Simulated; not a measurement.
# SiNi2: field gradients as cell or settings change, part 3 of 4

More tests of how the quadrupolar parameters of SiNi2 respond to changes of cell, atoms or settings. The cell is a structure deposited in the COD. Its positions were relaxed in an earlier run. Planned: z stretched by -3 %, ions relaxed; z stretched by -2 %, ions relaxed; z stretched by -1 %, ions relaxed; z stretched by +1 %, ions relaxed.

DFT, PBE, plane-wave PAW, default files, scalar-relativistic. Earlier steps stand in the parts before.

**4. Z stretched by -1 %, ions relaxed**

Input file input.yaml:

```yaml
crystal:
  lattice:
    - [3.8050014457, 0.0, 0.0]
    - [-1.9025007228, 3.2952279134, 0.0]
    - [0.0, 0.0, 4.8411]
  atoms:
    - { symbol: Si, position: [0.3333333333, 0.6666666667, 0.75] }
    - { symbol: Si, position: [0.6666666667, 0.3333333333, 0.25] }
    - { symbol: Ni, position: [0.0, 0.0, 0.0], spin: 1.5 }
    - { symbol: Ni, position: [0.0, 0.0, 0.5], spin: 1.5 }
    - { symbol: Ni, position: [0.3333333333, 0.6666666667, 0.25], spin: 1.5 }
    - { symbol: Ni, position: [0.6666666667, 0.3333333333, 0.75], spin: 1.5 }
magnetization:
  spin_polarized: true
kpoints:
  mp_grid: { grid: [14, 14, 10] }
scf:
  occupations: { method: fermi_dirac, width: 0.05 }
hamiltonian:
  xc: pbe
  pseudopotentials: { kind: paw }
output:
  forces: true
  stress: true
  populations: true
  efg: { quadrupole_moments_barn: { Ni: 0.162 }, contact_densities: true }
relax:
  f_tol: 0.02
  max_steps: 60
```

Run with:

```
$ dft run input.yaml --threads 1 --pin off --max-ram 3072MiB --backend cpu --events-out ev --progress --plain --runs-dir out
```

Log:

```text
Warning: output.stress: scf.convergence.dr2_threshold = 1e-7 eV (the SCF's general default) is looser than the 6e-10 eV advised for a printed stress (1e-10 eV for each atom of the cell: 6). What an SCF threshold leaves in a stress goes as its square root, and in the free energy as the threshold itself, and one threshold admits the most on a small cell: of the crystals measured, under no hybrid functional and no lock of the moments, on runs that ended without the residual-converged pass, on stresses that held no estimate of that error, the worst erred by over 100 MPa in a component at 1e-7 eV an atom and by under 5 at 1e-10. Every solve of this run answers to scf.convergence.dr2_threshold, and the tensor of one is reported: a single SCF on the reported geometry and on this run's grids (its basis.xc_grid and basis.ecutrho_ratio typed), with scf.convergence.dr2_threshold at 6e-10 eV or tighter, prints it and tightens no other solve. Else set scf.convergence.dr2_threshold to 6e-10 eV or tighter. The threshold is an SCF's pass mark: one that does not reach it within its budget of iterations ends unconverged, or closes short of it on a stop that the run arms, and scf.convergence.dr2_threshold's page says what that costs each kind of run
Warning: RAYON_NUM_THREADS=1 ignored (pool sized by the plan → 1); use --threads N
Engine: dft, x86_64-unknown-linux-gnu
Pseudopotentials: kind: paw
Pseudopotential: Si, paw, valence charge 4, recommended cutoff 420 eV (normal), Si.paw
Pseudopotential: Ni, paw, valence charge 18, recommended cutoff 420 eV (normal), Ni.paw
Functional definition: PBE
  parameter kappa = 0.804
  parameter beta = 0.06672455060314922
  exchange = pbe_x(kappa = kappa, mu = beta*pi^2/3)
  correlation = pbe_c(beta = beta)
Crystal: 6 atoms, lattice volume = 60.699 Å³
Basis set: ecut = 420 eV, 1193 PW (Γ), exchange–correlation on 54×54×72 points (8 copies of the dense FFT grid, shifted against one another)
Bands: 52, of which v1, the nominal top of the filled ones, is band 40 counted from 1 (39 counted from 0)
Symmetry: 24 space group operations
Space group: P63/mmc (ITA 194), of the structure as read, at distance tolerance 3.9e-5 Å
Magnetic group: BNS 194.263 (UNI 1493), of the structure as read, at distance tolerance 3.9e-5 Å
k-points: 144 of 1960
Non-local potential: Si, projectors of the file, l = 0: 2, l = 1: 2, l = 2: 2
Non-local potential: Ni, projectors of the file, l = 0: 3, l = 1: 2, l = 2: 3, l = 3: 1
PAW form: soft (Blöchl's): semilocal exchange-correlation on the pseudo side does not see the compensation charge
PAW one-centre angular grid: Si, 110 points (default); XC on 64 Gauss nodes
PAW one-centre angular grid: Ni, 590 points (default); XC on 64 Gauss nodes
Initial density: superposition of atomic densities (chi_scale 0.1, normalization cell)
Starting moments: Σ|m| = 6 μB on 4 of 6 sites
Initial wavefunctions: pseudopotential atomic-orbital guess
Functional: x = pbe(κ = 0.804, μ = 0.2195149727645171), c = pbe(β = 0.06672455060314922)
SCF iter   1: F=—  HF=-24625.003636 eV  |F-HF|=—  |Δ(HF+E_count)|=         —  Δρ=1.13e-1 (↑1.13e-1 ↓4.03e-2)  dr2=4.17e0  dr2_m=2.49e0  M=2.843 μB ∫|m|=3.761 μB  β_m=0.30  ethr=3.10e-3  ⟨swp⟩=6.3  Hψ=54855  notcnv=0  defer=73
Mixer restart at iter 1: flushing history
preconditioner: auto → Kerker (q_TF=auto, 2.857 Å⁻¹)  [metal: Δε(μ)=0.010 eV  Ē_g=9.156 eV  σ=0.050 eV  W_gap=0.05  n_scr=22 (ndim 8)  ℏωp=33.0 eV  f_vac=0.000  D(μ)=2.97/eV (n_scr^D=22)]
spin=Collinear: Kerker preconditioning applied to the charge; magnetization (m = ρ↑ − ρ↓) channel mixes plain (no charge-response kernel on spin).
SCF iter   2: F=—  HF=-24624.643417 eV  |F-HF|=—  |Δ(HF+E_count)|=   3.60e-1  Δρ=8.24e-2 (↑5.37e-2 ↓8.24e-2)  dr2=6.27e-1  dr2_m=2.45e0  M=2.318 μB ∫|m|=3.099 μB  β_m=0.43  ethr=3.10e-3  ⟨swp⟩=2.3  Hψ=24559  notcnv=0  defer=1107
SCF iter   3: F=—  HF=-24628.636471 eV  |F-HF|=—  |Δ(HF+E_count)|=    3.99e0  Δρ=7.38e-2 (↑4.49e-2 ↓7.38e-2)  dr2=6.67e-1  dr2_m=1.90e0  M=1.821 μB ∫|m|=2.486 μB  β_m=0.24  ethr=7.83e-4  ⟨swp⟩=2.9  Hψ=24237  notcnv=0  defer=1107
SCF iter   4: F=—  HF=-24630.966243 eV  |F-HF|=—  |Δ(HF+E_count)|=    2.33e0  Δρ=5.69e-2 (↑3.83e-2 ↓5.69e-2)  dr2=4.18e-1  dr2_m=1.22e0  M=1.445 μB ∫|m|=1.960 μB  β_m=0.23  ethr=7.83e-4  ⟨swp⟩=2.6  Hψ=23029  notcnv=0  defer=1206
SCF iter   5: F=—  HF=-24632.224889 eV  |F-HF|=—  |Δ(HF+E_count)|=    1.26e0  Δρ=3.55e-2 (↑3.55e-2 ↓2.97e-2)  dr2=1.26e-1  dr2_m=5.52e-1  M=1.132 μB ∫|m|=1.461 μB  β_m=0.51  ethr=5.22e-4  ⟨swp⟩=2.9  Hψ=25139  notcnv=0  defer=1239
SCF iter   6: F=—  HF=-24632.907005 eV  |F-HF|=—  |Δ(HF+E_count)|=         —  Δρ=1.80e-2 (↑1.76e-2 ↓1.80e-2)  dr2=2.83e-1  dr2_m=5.15e-2  M=0.040 μB ∫|m|=0.086 μB  β_m=0.51  ethr=1.57e-4  ⟨swp⟩=3.1  Hψ=31001  notcnv=0  defer=1260
Mixer restart at iter 6: flushing history
SCF iter   7: F=—  HF=-24633.113631 eV  |F-HF|=—  |Δ(HF+E_count)|=   2.07e-1  Δρ=7.00e-3 (↑7.00e-3 ↓4.90e-3)  dr2=6.39e-3  dr2_m=1.77e-2  M=0.028 μB ∫|m|=0.057 μB  β_m=0.59  ethr=1.57e-4  ⟨swp⟩=3.0  Hψ=30189  notcnv=0  defer=1308
SCF iter   8: F=—  HF=-24633.173910 eV  |F-HF|=—  |Δ(HF+E_count)|=   6.03e-2  Δρ=1.03e-2 (↑1.03e-2 ↓9.59e-3)  dr2=1.46e-1  dr2_m=4.46e-3  M=0.018 μB ∫|m|=0.033 μB  β_m=0.59  ethr=7.99e-6  ⟨swp⟩=2.1  Hψ=29594  notcnv=0  defer=1311
SCF iter   9: F=—  HF=-24633.168414 eV  |F-HF|=—  |Δ(HF+E_count)|=   5.50e-3  Δρ=2.32e-3 (↑1.74e-3 ↓2.32e-3)  dr2=6.54e-3  dr2_m=2.70e-4  M=0.004 μB ∫|m|=0.005 μB  β_m=0.69  ethr=7.99e-6  ⟨swp⟩=2.4  Hψ=29109  notcnv=0  defer=1311
SCF iter  10: F=—  HF=-24633.172470 eV  |F-HF|=—  |Δ(HF+E_count)|=   4.06e-3  Δρ=2.66e-3 (↑2.30e-3 ↓2.66e-3)  dr2=7.52e-3  dr2_m=4.40e-5  M=0.003 μB ∫|m|=0.004 μB  β_m=0.56  ethr=7.99e-6  ⟨swp⟩=2.3  Hψ=26640  notcnv=0  defer=1317
SCF iter  11: F=—  HF=-24633.172044 eV  |F-HF|=—  |Δ(HF+E_count)|=   4.25e-4  Δρ=6.37e-4 (↑6.37e-4 ↓6.36e-4)  dr2=3.03e-4  dr2_m=8.33e-5  M=0.003 μB ∫|m|=0.006 μB  β_m=0.78  ethr=7.99e-6  ⟨swp⟩=2.0  Hψ=22897  notcnv=0  defer=1314
SCF iter  12: F=—  HF=-24633.172003 eV  |F-HF|=—  |Δ(HF+E_count)|=   4.14e-5  Δρ=1.68e-4 (↑1.42e-4 ↓1.68e-4)  dr2=2.59e-5  dr2_m=5.87e-6  M=0.001 μB ∫|m|=0.001 μB  β_m=0.89  ethr=3.79e-7  ⟨swp⟩=2.2  Hψ=21284  notcnv=0  defer=1314
SCF iter  13: F=—  HF=-24633.172027 eV  |F-HF|=—  |Δ(HF+E_count)|=   2.41e-5  Δρ=1.01e-4 (↑8.58e-5 ↓1.01e-4)  dr2=1.52e-5  dr2_m=2.55e-7  M=0.000 μB ∫|m|=0.000 μB  β_m=0.94  ethr=3.24e-8  ⟨swp⟩=1.8  Hψ=18360  notcnv=0  defer=1314
SCF iter  14: F=—  HF=-24633.172025 eV  |F-HF|=—  |Δ(HF+E_count)|=   1.55e-6  Δρ=1.52e-5 (↑1.01e-5 ↓1.52e-5)  dr2=2.78e-7  dr2_m=4.87e-9  M=0.000 μB ∫|m|=0.000 μB  β_m=0.97  ethr=1.90e-8  ⟨swp⟩=2.1  Hψ=17908  notcnv=0  defer=1314
SCF iter  15: F=—  HF=-24633.172025 eV  |F-HF|=—  |Δ(HF+E_count)|=   6.31e-8  Δρ=1.55e-5 (↑1.55e-5 ↓1.52e-5)  dr2=3.91e-7  dr2_m=3.61e-10  M=0.000 μB ∫|m|=0.000 μB  β_m=0.97  ethr=3.47e-10  ⟨swp⟩=2.0  Hψ=21863  notcnv=0  defer=1314
SCF iter  16: F=—  HF=-24633.172025 eV  |F-HF|=—  |Δ(HF+E_count)|=   1.99e-8  Δρ=3.41e-6 (↑3.41e-6 ↓2.65e-6)  dr2=1.30e-8  dr2_m=8.98e-11  M=0.000 μB ∫|m|=0.000 μB  β_m=0.82  ethr=3.47e-10  ⟨swp⟩=2.0  Hψ=18634  notcnv=0  defer=1314
SCF iter  17: F=-24633.172025 eV  HF=-24633.172025 eV  |F-HF|=9.19e-9  |Δ(HF+E_count)|=   2.59e-9  Δρ=2.48e-6 (↑2.27e-6 ↓2.48e-6)  dr2=9.57e-9  dr2_m=7.96e-12  M=0.000 μB ∫|m|=0.000 μB  ethr=1.63e-11  ⟨swp⟩=2.0  Hψ=44610  notcnv=0
WARN: the starting moments were not kept: the SCF closed with an absolute magnetisation of 3.9e-6 μB, where they sum to 6 μB in size (4 sites). That is at most 0.1 of that sum. Measured as dr2_m measures the in/out step, that magnetisation stands 1.1e-11 eV from none, at or under the dr2_threshold of 1.0e-7 eV: it is no larger than a step whose dr2_m would equal this threshold. The system may hold no moment; this SCF shows only that its start led to no more than that. To try another start: raise the starting moments (crystal.atoms[].spin, magnetization.per_species, magnetization.initial_magnetization, or on a non-collinear deck that types none of these the spinor_matrix: blocks that start its atoms; where the total moment is fixed, keep their sum and leave initial_magnetization as it is; typed ones take the place of any that the run laid by itself, positive ones on a crystal's lanthanoids without a Hubbard term where scf.initial_density.shell_occupations: [] is typed) or, if the notice of its spin-set hold's release reads "site moments contracting" or "site moments show no strong build", lengthen the hold (scf.mixing.spin_hold: { on: { confirm: 4 } }). Each may lead to a state that holds a moment. A second SCF, from the converged charge density, with the starting moments and any scf.initial_density.shell_occupations laid on it anew, would have followed, and was not run: the deck does not ask for one (magnetization.retry_lost_moments is false, the default). To let it run, set magnetization.retry_lost_moments: true and run the deck again, where that key's refused combinations let it; where memory then withholds it, that run's warning says so.
SCF 1 converged in 17 iterations: F = -24633.172025 eV  dr2 = 9.57e-9
relax step   1: F+E_penalty+E_count = -24633.17202544 eV  Δ(F+E_penalty+E_count) = +0.000e0 eV  max|allowed force component| = 3.547e-17 eV/Å  Δτ_max = 0.0000 Å  (17 SCF iters, accepted)
NSCF: frozen V_eff on 144 k-points
the band table was solved once a step of the walk had ended and its energy, with any forces and stress, was formed, with the checks that follow a solve (64359 applications of the Hamiltonian). They found nothing against the state; the energy, forces and stress were not computed again (output.eigenvalues in the input reference)
SCF converged after 17 iterations
Magnetization: 0.0000 μB (40.0000 up, 40.0000 down)
Absolute magnetization: 0.0000 μB (∫|ρ↑−ρ↓|, with the PAW one-centre terms)
Spin contamination: 0.0000 ħ² per cell (⟨S²⟩ above its minimum at these occupations)
Per-site moments (μB) at R_I (Å): [(4.332573548432013e-8, 0.9061876761867482), (4.332573569281038e-8, 0.9061876761867482), (1.1421021886952732e-6, 0.9984768749999999), (1.142102188716489e-6, 0.9984768749999999), (4.968976995676524e-7, 0.9061876761867482), (4.968976993596094e-7, 0.9061876761867482)]
Free energy (F): -24633.172025 eV
Harris-Foulkes:  -24633.172025 eV  (|F-HF|=9.19e-9)
Internal energy: -24633.144685 eV  (E = F + TS)
E sigma→0 (E₀):  -24633.158355 eV
Entropy (-TS):   -0.027340 eV (-4.557 meV/atom)
Fermi energy:    18.877524 eV
--- Per-component energies (eV) ---
  E_band       = -1027.603984
  E_kinetic    = 1239.351281
  E_local      = -15482.623754  (includes V_loc(G=0)·N_el)
  E_nonlocal   = 2597.106714
  E_hartree    = 6641.326307
  E_xc         = -460.735304
  E_vxc        = -546.095734  (∫ρ·V_xc dr)
  E_paw        = -7550.957659  (= ΣΔE_a)
  E_vpaw       = -2117.982024  (= ΣTr[D̂ρ^β])
  E_aug_tail   = 0.002168  (compensation charges beyond the density's cutoff)
  E_ewald      = -11616.614439
  E_smearing   = -0.027340  (= −TS)
  E_closure    = 0.000000  (closes the sum)
  Σ components = -24633.172025   (vs F -24633.172025, Δ=0.00e0)
--- Forces (eV/Å), atoms counted from 1 ---
  atom   1  Si     0.00000000     0.00000000     0.00000000
  atom   2  Si     0.00000000     0.00000000    -0.00000000
  atom   3  Ni     0.00000000    -0.00000000    -0.00000000
  atom   4  Ni    -0.00000000     0.00000000     0.00000000
  atom   5  Ni     0.00000000    -0.00000000     0.00000000
  atom   6  Ni    -0.00000000     0.00000000    -0.00000000
  max |Σ_I F_I| component: 4.63e-17 eV/Å
--- Stress (GPa, compression-positive) ---
       22.264163      -0.000000       0.000000
        0.000000      22.264163       0.000000
        0.000000       0.000000      19.712987
  P = ⅓ Tr σ = 21.4138 GPa (214.138 kbar)
--- PAW observables at the nuclei: V_zz in 10²¹ V/m², potentials from the cell's mean, atoms counted from 1 ---
  atom   1  Si V_zz =    +3.853643   η = 0.0000   by run symmetry: allowed
            electrostatic potential = -1369.789259 V   contact ρ = 12808.582209 e/Å³   contact ρ_s (e/Å³): all electrons +0.000001, valence +0.000001
  atom   2  Si V_zz =    +3.853643   η = 0.0000   by run symmetry: allowed
            electrostatic potential = -1369.789259 V   contact ρ = 12808.582209 e/Å³   contact ρ_s (e/Å³): all electrons +0.000001, valence +0.000001
  atom   3  Ni V_zz =    -1.734780   η = 0.0000   by run symmetry: allowed   C_q = -6.7954 MHz
            electrostatic potential = -3577.265686 V   contact ρ = 130400.575048 e/Å³   contact ρ_s (e/Å³): all electrons -0.000001, valence +0.000003
  atom   4  Ni V_zz =    -1.734780   η = 0.0000   by run symmetry: allowed   C_q = -6.7954 MHz
            electrostatic potential = -3577.265686 V   contact ρ = 130400.575048 e/Å³   contact ρ_s (e/Å³): all electrons -0.000001, valence +0.000003
  atom   5  Ni V_zz =    +1.452108   η = 0.0000   by run symmetry: allowed   C_q = +5.6881 MHz
            electrostatic potential = -3577.110170 V   contact ρ = 130408.960366 e/Å³   contact ρ_s (e/Å³): all electrons +0.000003, valence +0.000005
  atom   6  Ni V_zz =    +1.452108   η = 0.0000   by run symmetry: allowed   C_q = +5.6881 MHz
            electrostatic potential = -3577.110170 V   contact ρ = 130408.960366 e/Å³   contact ρ_s (e/Å³): all electrons +0.000003, valence +0.000005
--- Band table (eV; the first three rows and the last of 288) ---
  k-point 0 ↑: bands = ["-84.8287", "-84.8272", "-84.5769", "-84.5613", "-45.3066", "-45.3066", "-45.3004", "-45.3004", "-45.1655", "-45.1610", "-45.0885", "-44.9717", "-44.9717", "-44.9646", "-44.9646", "-44.9259", "5.6139", "10.3151", "11.9311", "13.3266", "13.3266", "14.5807", "14.5807", "14.6124", "14.7199", "14.7199", "15.3094", "15.3094", "16.6722", "16.6722", "16.8283", "17.3782", "17.3782", "17.3823", "17.3823", "17.5058", "18.2024", "18.2024", "19.0302", "21.6816", "21.6816", "21.8646", "21.9121", "21.9121", "22.2837", "23.3498", "23.3498", "24.9754", "27.3987", "27.3987", "28.4918", "28.4918"]
  k-point 1 ↑: bands = ["-84.8286", "-84.8273", "-84.5765", "-84.5617", "-45.3064", "-45.3064", "-45.3006", "-45.3006", "-45.1656", "-45.1612", "-45.0845", "-44.9716", "-44.9716", "-44.9648", "-44.9648", "-44.9299", "5.6778", "9.9536", "12.2444", "13.3401", "13.3401", "14.4250", "14.4250", "14.6260", "14.8599", "14.8599", "15.3072", "15.3072", "16.7140", "16.7140", "16.8066", "17.3785", "17.3785", "17.3786", "17.3786", "17.5363", "18.1685", "18.1685", "19.1287", "21.7483", "21.7483", "21.8606", "21.9275", "21.9275", "22.1843", "23.2732", "23.2732", "25.0827", "26.7186", "26.7186", "28.9642", "28.9642"]
  k-point 2 ↑: bands = ["-84.8285", "-84.8274", "-84.5754", "-84.5628", "-45.3060", "-45.3060", "-45.3010", "-45.3010", "-45.1656", "-45.1616", "-45.0727", "-44.9711", "-44.9711", "-44.9653", "-44.9653", "-44.9414", "5.8683", "9.2528", "12.8093", "13.3809", "13.3809", "14.2157", "14.2157", "14.6488", "15.0224", "15.0224", "15.3027", "15.3027", "16.7584", "16.8319", "16.8319", "17.3692", "17.3692", "17.3799", "17.3799", "17.5417", "18.0698", "18.0698", "19.4971", "21.8626", "21.9466", "21.9466", "21.9578", "21.9748", "21.9748", "23.0786", "23.0786", "25.2972", "25.7603", "25.7603", "28.5424", "28.8202"]
  k-point 143 ↓: bands = ["-84.8274", "-84.8274", "-84.5696", "-84.5696", "-45.3075", "-45.3075", "-45.3045", "-45.3045", "-45.1683", "-45.1683", "-45.0039", "-45.0039", "-44.9730", "-44.9730", "-44.9588", "-44.9588", "9.6674", "9.6674", "11.6833", "11.6833", "12.6953", "12.6953", "14.6301", "14.6301", "15.4148", "15.4148", "15.7327", "15.7327", "16.1116", "16.1116", "16.4081", "16.4081", "17.0427", "17.0427", "17.3827", "17.3827", "17.4013", "17.4013", "17.7143", "17.7143", "18.6906", "18.6906", "24.5658", "24.5658", "25.3335", "25.3335", "26.8284", "26.8284", "27.7739", "27.7739", "28.3204", "28.3204"]
--- Relaxed structure (1 steps of the walk, 1 accepted, 0 SCFs on fresh bases) ---
  F+E_penalty+E_count = -24633.17202544 eV   max|allowed force component| = 3.547e-17 eV/Å
  atoms:
    - { symbol: Si, position: [0.33333333333333337, 0.6666666666666666, 0.7500000000000001] }
    - { symbol: Si, position: [0.6666666666666666, 0.3333333333333333, 0.25000000000000006] }
    - { symbol: Ni, position: [0.0, 0.0, 0.0] }
    - { symbol: Ni, position: [0.0, 0.0, 0.5000000000000001] }
    - { symbol: Ni, position: [0.33333333333333337, 0.6666666666666666, 0.25000000000000006] }
    - { symbol: Ni, position: [0.6666666666666666, 0.3333333333333333, 0.7500000000000001] }
--- Löwdin populations: 6 sites ---
  site symbol       q [e]    m [muB]
     0     Si      4.4117     0.0000
     1     Si      4.4117     0.0000
     2     Ni     17.5528     0.0000
     3     Ni     17.5528     0.0000
     4     Ni     17.5911     0.0000
     5     Ni     17.5911     0.0000
  spilling = 0.011109 (of n_electrons = 80.000000)
```

Run time: 65 s. Hardware: 1 thread of Intel Xeon 6975P-C (Granite Rapids), shared host; peak memory 1.1 GiB.

No atom moved: the forces were under the tolerance from the start.

The run ends with no gap over 0.1 eV on the mesh, largest force 0.000 eV/Å, pressure 21.4 GPa.

Against step 2 (V_zz in 10²¹ V/m²):

```csv
site,atoms,"V_zz, step 2","V_zz, step 4","η, step 2","η, step 4"
Si,"1, 2",3.39,3.85,0.00,0.00
Ni3,"3, 4",-2.37,-1.73,0.00,0.00
Ni5,"5, 6",1.67,1.45,0.00,0.00
```

The sizes of the gradients above 0.15 moved by 14 % in the median, 27 % at the site that moves most (small gradients counted from 0.15; Ni3, -2.37 to -1.73).

[end of part 3 of 4]
